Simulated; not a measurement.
# SiO₂ with one O vacancy: a line through an energy map, part 2 of 2

Aim: follow the energy of SiO₂ with one O vacancy (17 atoms in the cell, cell charge +2) along one coordinate, shift of O12 across the path, along a normal, with the other held at path of O12 from its site (0) to the vacancy (1), 2.613 Å = 0.000.

DFT LDA, scalar-relativistic, plane waves, PAW. Earlier steps stand in the parts before.

## 9. Grid point (0.000, 0.375 Å)

The input, input.yaml:

```yaml
crystal:
  lattice:
    - [-2.4333868794, 4.2147497096, 0.0]
    - [0.0, 0.0, 5.3651521237]
    - [7.3001606382, 4.2147497096, 0.0]
  atoms:
    - { symbol: Si, position: [0.7676536602, 0.3333333333, 0.2323463398] }
    - { symbol: Si, position: [0.2676536602, 0.3333333333, 0.7323463398] }
    - { symbol: Si, position: [0.4646926795, 0.6666666667, 0.0] }
    - { symbol: Si, position: [0.9646926795, 0.6666666667, 0.5] }
    - { symbol: Si, position: [0.2676536602, 0.0, 0.2676536602] }
    - { symbol: Si, position: [0.7676536602, 0.0, 0.7676536602] }
    - { symbol: O, position: [0.070688496, 0.2213245393, 0.2055640003] }
    - { symbol: O, position: [0.570688496, 0.2213245393, 0.7055640003] }
    - { symbol: O, position: [0.7730017524, 0.5546578727, 0.3618737519] }
    - { symbol: O, position: [0.2730017524, 0.5546578727, 0.8618737519] }
    - { symbol: O, position: [0.6563097516, 0.887991206, 0.9325622479] }
    - { symbol: O, position: [0.3482126161, 0.7821693027, 0.1475367212] }
    - { symbol: O, position: [0.7730017524, 0.7786754607, 0.6381262481] }
    - { symbol: O, position: [0.6563097516, 0.4453421273, 0.0674377521] }
    - { symbol: O, position: [0.1563097516, 0.4453421273, 0.5674377521] }
    - { symbol: O, position: [0.570688496, 0.112008794, 0.2944359997] }
    - { symbol: O, position: [0.070688496, 0.112008794, 0.7944359997] }
total_charge: 2
basis:
  ecutwfc: 420
kpoints:
  mp_grid: { grid: [4, 4, 2] }
hamiltonian:
  xc: lda
  pseudopotentials: { kind: paw, paw: { folder: soft_1 } }
scf:
  occupations: { method: gaussian, width: 0.05 }
output:
  forces: true
  stress: true
  eigenvalues: true
```

Launch:

```
$ dft run input.yaml --threads 4 --pin off --max-ram 8192MiB --backend cpu --events-out ev --progress --plain --runs-dir out
```

What it wrote (excerpt; [...] marks lines left out):

```text
[...]
SCF converged after 15 iterations
Free energy (F): -9782.640984 eV
[...]
E sigma→0 (E₀):  -9782.635239 eV
Entropy (-TS):   -0.011490 eV (-0.676 meV/atom)
Fermi energy:    2.318433 eV
[...]
--- Forces (eV/Å), atoms counted from 1 ---
  atom   1  Si    -0.56552275    -1.62886118     0.38126565
  atom   2  Si     1.04342167     1.29502379    -0.16403632
  atom   3  Si    -4.75462341    -0.06993410    -2.27920711
  atom   4  Si     2.13249162    -0.80884078    -2.54196315
  atom   5  Si    -3.13041762     0.31546273     1.27061859
  atom   6  Si     0.95245721     0.39010285     1.15860272
  atom   7  O      0.41692095     0.97583425    -1.36493023
  atom   8  O     -0.30740198    -0.18059386    -0.03096208
[...]
--- Stress (GPa, compression-positive) ---
        6.057723       0.350032       4.093674
        0.350032       3.238157       0.585743
        4.093673       0.585742       3.701079
  P = ⅓ Tr σ = 4.3323 GPa (43.323 kbar)
--- Band table (eV; the first three rows and the last of 20) ---
[...]
```

Run time: 4.8 s. Hardware: 4 threads of Intel Xeon Platinum 8488C (Sapphire Rapids), shared host; peak memory 0.67 GiB.

## 10. Point (0.000, 0.500 Å)

Edit input.yaml of step 9 so:

```diff
@@ -17,3 +17,3 @@
     - { symbol: O, position: [0.6563097516, 0.887991206, 0.9325622479] }
-    - { symbol: O, position: [0.3482126161, 0.7821693027, 0.1475367212] }
+    - { symbol: O, position: [0.3732829041, 0.7833339167, 0.1506735456] }
     - { symbol: O, position: [0.7730017524, 0.7786754607, 0.6381262481] }
@@ -37 +37,5 @@
   eigenvalues: true
+  write_density: true
+  write_potential: true
+  elf: true
+  volumetric_format: npy
```

Launch:

```
$ dft run input.yaml --threads 4 --pin off --max-ram 8192MiB --backend cpu --events-out ev --progress --plain --runs-dir out
```

What it wrote (excerpt; [...] marks lines left out):

```text
Warning: <dir> the record states the generating functional pbe (its physics header spells it `PBE`), which answers neither for hamiltonian.xc's functional nor for the lda family's — results may be inconsistent (PPs are generated against a specific XC)
[...]
Warning: RAYON_NUM_THREADS=4 ignored (pool sized by the plan → 4); use --threads N
[...]
Pseudopotentials: kind: paw
Pseudopotential: Si, paw, valence charge 4, recommended cutoff 420 eV (normal), <dir>
Pseudopotential: O, paw, valence charge 6, recommended cutoff 420 eV (normal), <dir>
Functional definition: SPW92
[...]
Crystal: 17 atoms, lattice volume = 220.103 Å³
Basis set: ecut = 420 eV, 4289 PW (Γ)
Bands: 61, of which v1, the nominal top of the filled ones, is band 44 counted from 1 (43 counted from 0)
Symmetry: 1 space group operations
Space group: P1 (ITA 1), of the structure as read, at distance tolerance 6.0e-5 Å
k-points: 20 of 32 (time reversal used)
[...]
SCF iter   1: F=—  HF=-9802.267227 eV  |F-HF|=—  |Δ(HF+E_count)|=         —  Δρ=1.72e-1  dr2=6.62e1  ethr=3.10e-3  ⟨swp⟩=6.0  Hψ=5550  notcnv=0  defer=129
[...]
SCF iter  15: F=-9782.249100 eV  HF=-9782.249101 eV  |F-HF|=5.46e-8  |Δ(HF+E_count)|=   1.06e-7  Δρ=4.32e-6  dr2=8.89e-8  ethr=1.14e-10  ⟨swp⟩=21.6  Hψ=13109  notcnv=0
[...]
SCF converged after 15 iterations
Free energy (F): -9782.249100 eV
[...]
E sigma→0 (E₀):  -9782.243617 eV
Entropy (-TS):   -0.010967 eV (-0.645 meV/atom)
Fermi energy:    2.321977 eV
[...]
--- Forces (eV/Å), atoms counted from 1 ---
  atom   1  Si    -0.47630605    -1.72879782     0.34348456
  atom   2  Si     0.99921321     1.25244370    -0.20397814
  atom   3  Si    -5.62918043    -0.45198760    -2.73869689
  atom   4  Si     2.08544655    -0.78832010    -2.49945235
  atom   5  Si    -3.17846247     0.50642663     1.07414214
  atom   6  Si     0.91448354     0.37563399     1.17729206
  atom   7  O      0.30810251     0.99715513    -1.45338373
  atom   8  O     -0.29762545    -0.18540863    -0.01455587
[...]
--- Stress (GPa, compression-positive) ---
        6.959685       0.952527       4.505261
        0.952529       3.468062       1.014147
        4.505262       1.014146       4.272557
  P = ⅓ Tr σ = 4.9001 GPa (49.001 kbar)
--- Band table (eV; the first three rows and the last of 20) ---
[...]
```

Run time: 6.2 s. Hardware: 4 threads of Intel Xeon Platinum 8488C (Sapphire Rapids), shared host; peak memory 0.71 GiB.

## 11. The line in numbers

The summary covers parts 1 to 2.

```
shift of O12 across the path, along a normal (Å)  step  energy (eV)  slope (eV per Å)  band gap on the k-mesh (eV)  largest force on an atom (eV/Å)
                                          −0.500     3          0.9              −4.3                        0.048                             4.48
                                          −0.375     –         0.48              −3.1                        0.042                             4.28
                                          −0.250     4         0.16              −1.9                        0.000                             4.06
                                          −0.125     5        0.005              −0.6                        0.000                             3.85
                                           0.000     6          0.0               0.5                        0.000                             3.68
                                           0.125     7         0.13               1.5                        0.000                             3.72
                                           0.250     8         0.38               2.3                        0.000                             5.25
                                           0.375     9          0.7               2.9                        0.000                             6.79
                                           0.500    10          1.1               3.3                        0.000                             8.14
```

Energies count from the lowest point of the line. Rows without a step come from runs not printed here or follow by symmetry. Slopes come from the forces (and the stress, where the cell changes), not from differences of energies.

**Reading.** The lowest point of the line is at 0.000 Å. A fit to energies and slopes at the lowest point and its two neighbours puts the minimum at −0.0587 Å, with a curvature of about 9.3 eV per Å². The highest point computed, at 0.500 Å, lies 1.1 eV above the lowest. The gap on the mesh reads zero on part of the line; semilocal functionals close small gaps early. This is one cut through a surface in two coordinates; the map's lowest point lies off it. The cell is charged and small, and no correction for images or background is made. The gap on the mesh closes on part of the grid. The final runs have no spin polarisation, so no magnetic state was tried and one may lie lower.
